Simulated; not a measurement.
# GeNH (singlet): from Hartree-Fock to the top rungs at scale of all distances = 2.408, cc-pVDZ, part 2 of 2

Gaussian basis; cc-pVDZ, core rule «outside noble gas», up to 15 orbitals frozen.

## (7) CASSCF and MRCISD+Q, 2 electrons in 2 orbitals

in.yaml

```yaml
crystal:
  periodic: [false, false, false]
  atoms:
    - {symbol: Ge, position_ang: [0.000000, 0.000000, 3.444646]}
    - {symbol: N, position_ang: [0.000000, 0.000000, -0.515095]}
    - {symbol: H, position_ang: [0.000000, 0.000000, -2.929551]}
basis:
  gaussian: {orbitals: cc-pVDZ}
correlation: {method: fic_mrcisd_q, electrons: outside_noble_gas, active_space: {window: {electrons: 2, orbitals: 2}}}
```

The run is started by

```
dft run in.yaml --threads 1 --pin off --events-out ev --progress --plain --max-ram 8192MiB --backend cpu
```

Standard output, shortened:

```text
Functional definition: HF
  name "HF"
  cite "Fock, Z. Phys. 61, 126 (1930) doi:10.1007/BF01340294"
  parent pbe
[...]
510 factors; integrals over basis functions are off by at most 1.1e-3 eV
[...]
mean field -57956.32977701 eV, -2129.8558350939 hartree, gradient 1.1e-6 eV, S^2 0.000000; 17 other end points of the search recorded, 0 dependent functions left out; unrestricted orbitals would lower it
reference -57956.32977701 eV, -2129.8558350939 hartree; 20, 20 occupied and 26, 26 virtual orbitals, 510 factors
state -57959.88376571 eV, -2129.9864417696 hartree
contracted CI cycle   1: correlation 0.00000000 eV, 0.0000000000 hartree, residual 1.69e1 eV
contracted CI cycle   2: correlation -4.44224635 eV, -0.1632495423 hartree, residual 2.36e0 eV
contracted CI cycle   3: correlation -4.58011457 eV, -0.1683161059 hartree, residual 7.50e-1 eV
[...]
contracted CI cycle   9: correlation -6.69500307 eV, -0.2460368248 hartree, residual 4.43e-2 eV
contracted CI cycle  10: correlation -6.69505426 eV, -0.2460387062 hartree, residual 2.75e-2 eV
contracted CI cycle  11: correlation -6.69507627 eV, -0.2460395147 hartree, residual 1.71e-2 eV
contracted CI cycle  12: correlation -6.69508369 eV, -0.2460397873 hartree, residual 8.60e-3 eV
contracted CI cycle  13: correlation -6.69508584 eV, -0.2460398664 hartree, residual 4.56e-3 eV
contracted CI cycle  14: correlation -6.69508637 eV, -0.2460398859 hartree, residual 2.06e-3 eV
contracted CI cycle  15: correlation -6.69508646 eV, -0.2460398895 hartree, residual 8.17e-4 eV
contracted CI cycle  16: correlation -6.69508648 eV, -0.2460398899 hartree, residual 2.94e-4 eV
state -57956.71849382 eV, -2129.8701201731 hartree; corrected -57965.46270692 eV, -2130.1914640774 hartree
state -57959.88376571 eV, -2129.9864417696 hartree; corrected -57966.11936651 eV, -2130.2155958725 hartree
Total energy: -57966.11936651 eV, -2130.2155958725 hartree
```

It took 22 s on 1 thread of AMD EPYC 7R13, shared host.

From the report: 4 determinants; active occupations 1.39, 0.61.

## (8) CASSCF and NEVPT2, 2 electrons in 2 orbitals

Changes to in.yaml since step 7:

```diff
@@ -8,2 +8,2 @@
   gaussian: {orbitals: cc-pVDZ}
-correlation: {method: fic_mrcisd_q, electrons: outside_noble_gas, active_space: {window: {electrons: 2, orbitals: 2}}}
+correlation: {method: sc_nevpt2, electrons: outside_noble_gas, active_space: {window: {electrons: 2, orbitals: 2}}}
```

Launched as before.

Standard output, shortened:

```text
Functional definition: HF
  name "HF"
  cite "Fock, Z. Phys. 61, 126 (1930) doi:10.1007/BF01340294"
  parent pbe
[...]
510 factors; integrals over basis functions are off by at most 1.1e-3 eV
[...]
mean field -57956.32977701 eV, -2129.8558350939 hartree, gradient 1.1e-6 eV, S^2 0.000000; 17 other end points of the search recorded, 0 dependent functions left out; unrestricted orbitals would lower it
reference -57956.32977701 eV, -2129.8558350939 hartree; 20, 20 occupied and 26, 26 virtual orbitals, 510 factors
state -57959.88376571 eV, -2129.9864417696 hartree
state -57959.88376571 eV, -2129.9864417696 hartree; corrected -57963.61587132 eV, -2130.1235941211 hartree
state -57956.71849382 eV, -2129.8701201731 hartree
state -57956.71849382 eV, -2129.8701201731 hartree; corrected -57962.30419377 eV, -2130.0753908602 hartree
state -57959.88376571 eV, -2129.9864417696 hartree; corrected -57963.61587132 eV, -2130.1235941211 hartree
Total energy: -57963.61587132 eV, -2130.1235941211 hartree
```

It took 22 s on 1 thread of AMD EPYC 7R13, shared host.

From the report: 4 determinants; active occupations 1.39, 0.61.

## (9) CASSCF and MRCISD+Q, 10 electrons in 9 orbitals

Changes to in.yaml since step 8:

```diff
@@ -8,2 +8,2 @@
   gaussian: {orbitals: cc-pVDZ}
-correlation: {method: sc_nevpt2, electrons: outside_noble_gas, active_space: {window: {electrons: 2, orbitals: 2}}}
+correlation: {method: fic_mrcisd_q, electrons: outside_noble_gas, active_space: {window: {electrons: 10, orbitals: 9}, shells: [{species: Ge, l: s, shell: 4}, {species: Ge, l: p, shell: 4}, {species: H, l: s, shell: 1}, {species: "N", l: s, shell: 2}, {species: "N", l: p, shell: 2}]}}
```

The command is unchanged.

Standard output, shortened:

```text
Functional definition: HF
  name "HF"
  cite "Fock, Z. Phys. 61, 126 (1930) doi:10.1007/BF01340294"
  parent pbe
[...]
803 factors; integrals over basis functions are off by at most 2.3e-7 eV
[...]
mean field -57956.32984716 eV, -2129.8558376717 hartree, gradient 8.1e-7 eV, S^2 0.000000; 15 other end points of the search recorded, 0 dependent functions left out; unrestricted orbitals would lower it
reference -57956.32984716 eV, -2129.8558376717 hartree; 20, 20 occupied and 26, 26 virtual orbitals, 803 factors
state -57965.45380382 eV, -2130.1911368946 hartree
contracted CI cycle   1: correlation 0.00000000 eV, 0.0000000000 hartree, residual 1.56e1 eV
contracted CI cycle   2: correlation -3.54463310 eV, -0.1302628639 hartree, residual 1.99e0 eV
contracted CI cycle   3: correlation -3.60611649 eV, -0.1325223368 hartree, residual 3.11e-1 eV
contracted CI cycle   4: correlation -3.60778175 eV, -0.1325835338 hartree, residual 7.83e-2 eV
contracted CI cycle   5: correlation -3.60787489 eV, -0.1325869566 hartree, residual 1.38e-2 eV
contracted CI cycle   6: correlation -3.60787856 eV, -0.1325870915 hartree, residual 3.45e-3 eV
contracted CI cycle   7: correlation -3.60787874 eV, -0.1325870980 hartree, residual 1.03e-3 eV
contracted CI cycle   8: correlation -3.60787875 eV, -0.1325870986 hartree, residual 2.34e-4 eV
state -57965.45380382 eV, -2130.1911368946 hartree; corrected -57969.30408586 eV, -2130.3326321496 hartree
Total energy: -57969.30408586 eV, -2130.3326321496 hartree
Checks for a lower state left out: starts, orbital_swaps
```

Run time: 12 s. Hardware: 1 thread of AMD EPYC 7R13, shared host; peak memory 0.38 GiB.

From the report: 4,076 determinants; active occupations 2.00, 1.97, 1.27, 1.03, 1.03, 0.97, 0.97, 0.73, 0.03.

## (10) CASSCF and NEVPT2, 10 electrons in 9 orbitals

in.yaml

```yaml
crystal:
  periodic: [false, false, false]
  atoms:
    - {symbol: Ge, position_ang: [0.000000, 0.000000, 3.444646]}
    - {symbol: N, position_ang: [0.000000, 0.000000, -0.515095]}
    - {symbol: H, position_ang: [0.000000, 0.000000, -2.929551]}
basis:
  gaussian: {orbitals: cc-pVDZ}
correlation: {method: sc_nevpt2, electrons: outside_noble_gas, active_space: {window: {electrons: 10, orbitals: 9}, shells: [{species: Ge, l: s, shell: 4}, {species: Ge, l: p, shell: 4}, {species: H, l: s, shell: 1}, {species: "N", l: s, shell: 2}, {species: "N", l: p, shell: 2}]}}
```

Same command.

Standard output, shortened:

```text
Functional definition: HF
  name "HF"
  cite "Fock, Z. Phys. 61, 126 (1930) doi:10.1007/BF01340294"
  parent pbe
[...]
803 factors; integrals over basis functions are off by at most 2.3e-7 eV
[...]
mean field -57956.32984716 eV, -2129.8558376717 hartree, gradient 8.1e-7 eV, S^2 0.000000; 15 other end points of the search recorded, 0 dependent functions left out; unrestricted orbitals would lower it
reference -57956.32984716 eV, -2129.8558376717 hartree; 20, 20 occupied and 26, 26 virtual orbitals, 803 factors
state -57965.45380382 eV, -2130.1911368946 hartree
state -57965.45380382 eV, -2130.1911368946 hartree; corrected -57968.43016956 eV, -2130.3005163180 hartree
Total energy: -57968.43016956 eV, -2130.3005163180 hartree
Checks for a lower state left out: starts, orbital_swaps
```

It took 9.5 s on 1 thread of AMD EPYC 7R13, shared host.

From the report: 4,076 determinants; active occupations 2.00, 1.97, 1.27, 1.03, 1.03, 0.97, 0.97, 0.73, 0.03.

## (11) How many determinants matter

Natural occupations of the CASSCF valence state about the gap (report; correlated orbitals 1 to 9): 2.000, 1.966, 1.273, 1.027, 1.027, 0.973, 0.973, 0.728, 0.034. The count of effectively unpaired electrons, Σ n²(2 − n)², is 5.72; a single determinant of this spin has 0.

## (12) Misses and costs

No level here is safe as a reference; UCCSDT(Q) serves as a yardstick only. Rows without a time come out of other runs: HF, MP2 and CCSD of CCSD(T), CCSDT of CCSDT(Q), CASSCF and MRCISD of the multireference runs. The times of RCCSD(T), UCCSD(T) include forces.

Differences are taken before rounding.

| method | energy from the lowest RHF (kcal/mol) | from UCCSDT(Q) (kcal/mol) | time |
| --- | --- | --- | --- |
| RHF | 0.00 | +298.40 |  |
| UHF | -204.85 | +93.55 |  |
| RMP2 | -137.50 | +160.90 |  |
| UMP2 | -275.32 | +23.08 |  |
| CISD | -159.76 | +138.64 | 4.6 s |
| RCCSD | -197.45 | +100.95 |  |
| UCCSD | -296.00 | +2.40 |  |
| RCCSD(T) | -211.48 | +86.92 | 21 s |
| UCCSD(T) | -297.04 | +1.35 | 33 s |
| UCCSDT | -298.29 | +0.11 |  |
| UCCSDT(Q) | -298.40 | 0 | 75 s |
| CASSCF pair | -81.96 | +216.44 |  |
| NEVPT2 pair | -168.02 | +130.38 | 22 s |
| MRCISD pair | -188.92 | +109.48 |  |
| MRCISD+Q pair | -225.75 | +72.65 | 22 s |
| CASSCF valence | -210.41 | +87.99 |  |
| NEVPT2 valence | -279.04 | +19.36 | 9.5 s |
| MRCISD valence | -293.60 | +4.79 |  |
| MRCISD+Q valence | -299.19 | -0.80 | 12 s |

Among the levels timed on like hardware and quicker than the yardstick, those that no quicker one beats, quickest first: CISD (4.6 s, +138.64 kcal/mol); NEVPT2 valence (9.5 s, +19.36 kcal/mol); MRCISD+Q valence (12 s, -0.80 kcal/mol).

The program flags RCCSD(T) as in doubt (see the logs), so those rows may rest on another solution; read them beside their warnings.

## (13) Summary of results

What follows sums up all 2 parts.

| quantity | value |
| --- | --- |
| UCCSDT(Q) below the RHF energy | -12.9398 eV |
| RMP2 from UCCSDT(Q) | +160.90 kcal/mol |
| UMP2 from UCCSDT(Q) | +23.08 kcal/mol |
| RCCSD from UCCSDT(Q) | +100.95 kcal/mol |
| RCCSD(T) from UCCSDT(Q) | +86.92 kcal/mol |
| UCCSD(T) from UCCSDT(Q) | +1.35 kcal/mol |
| NEVPT2 pair from UCCSDT(Q) | +130.38 kcal/mol |
| MRCISD+Q pair from UCCSDT(Q) | +72.65 kcal/mol |
| NEVPT2 valence from UCCSDT(Q) | +19.36 kcal/mol |
| T1 diagnostic | 0.029 |
| effectively unpaired electrons | 5.72 |

In words: RCCSD(T) misses by +86.92 kcal/mol, 29.1 % of the correlation energy. CCSD(T) misses by +86.92 kcal/mol on the restricted determinant and by +1.35 kcal/mol on the unrestricted one; the two need not hold the same state or core. The occupations show strong static correlation (5.7 unpaired electrons where one determinant has 0). Coupled cluster took another determinant than the lowest Hartree-Fock one. Warnings: restricted reference is unstable; spin contamination; coupled cluster took another determinant than the lowest; large T1 diagnostic.
